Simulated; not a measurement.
HfB:

```
Hf B
1.0
     0.00000    2.31000    2.31000
     2.31000    0.00000    2.31000
     2.31000    2.31000    0.00000
Hf B
1 1
Direct
  0.50000 0.50000 0.50000
  0.00000 0.00000 0.00000
```

```yaml
Program: an electronic-structure code
Task: relaxation of cell and atoms
Functional: HF
Potentials_or_basis: built-in PAW
Cutoff: "420 eV (not typed: the program's choice for these potentials)"
k_mesh: 5 × 5 × 5
Occupations: fermi-dirac, width 0.05 eV
Spin: no spin polarisation
```

At the start: volume 12.33 Å³/atom.

**Question.** Where does the relaxation end?

**Answer.** It ends after 9 steps and the volume is 15.25 Å³/atom (+23.7 %); space group Fm-3m (No. 225, to 0.05 Å).

The path:
```csv
step,energy change (eV),largest force (eV/Å),volume (Å³)
1,0.0000,0.0000,24.65
2,-0.6876,0.0000,28.44
3,-0.7448,0.0000,29.85
4,-0.7461,0.0000,30.25
5,-0.7462,0.0000,30.22
6,-0.7893,0.0000,30.22
7,-0.7899,0.0000,30.48
8,-0.7899,0.0000,30.51
9,-0.7911,0.0000,30.51
```

Final structure:
```
Hf B
1.0
     0.00000    2.47999    2.47999
     2.47999    0.00000    2.47999
     2.47999    2.47999    0.00000
Hf B
1 1
Direct
  0.50000 0.50000 0.50000
  0.00000 0.00000 0.00000
```

Caveat: the k mesh is coarse (spacing up to 0.47 Å⁻¹), so the values aren't converged, least of all with exact exchange; the volume moved by over 15 %; the plane-wave basis is chosen anew once the cell has moved, so the energies of steps on either side of that aren't comparable; the pressure holds a Pulay correction of +0.5 GPa for the finite cutoff; the volume moved by +24 % from the deposited cell, more than functionals usually miss; the PAW data sets come from PBE, with cores solved anew for the run's functional, which leaves a small shift of forces and pressure.

Timing: the HF cell relaxation behind this (2 atoms in its input) took 2.2 min on one NVIDIA H100 GPU, with 2 threads of AMD EPYC 7R13 (Zen 3). The host was shared, and the program was a development build.
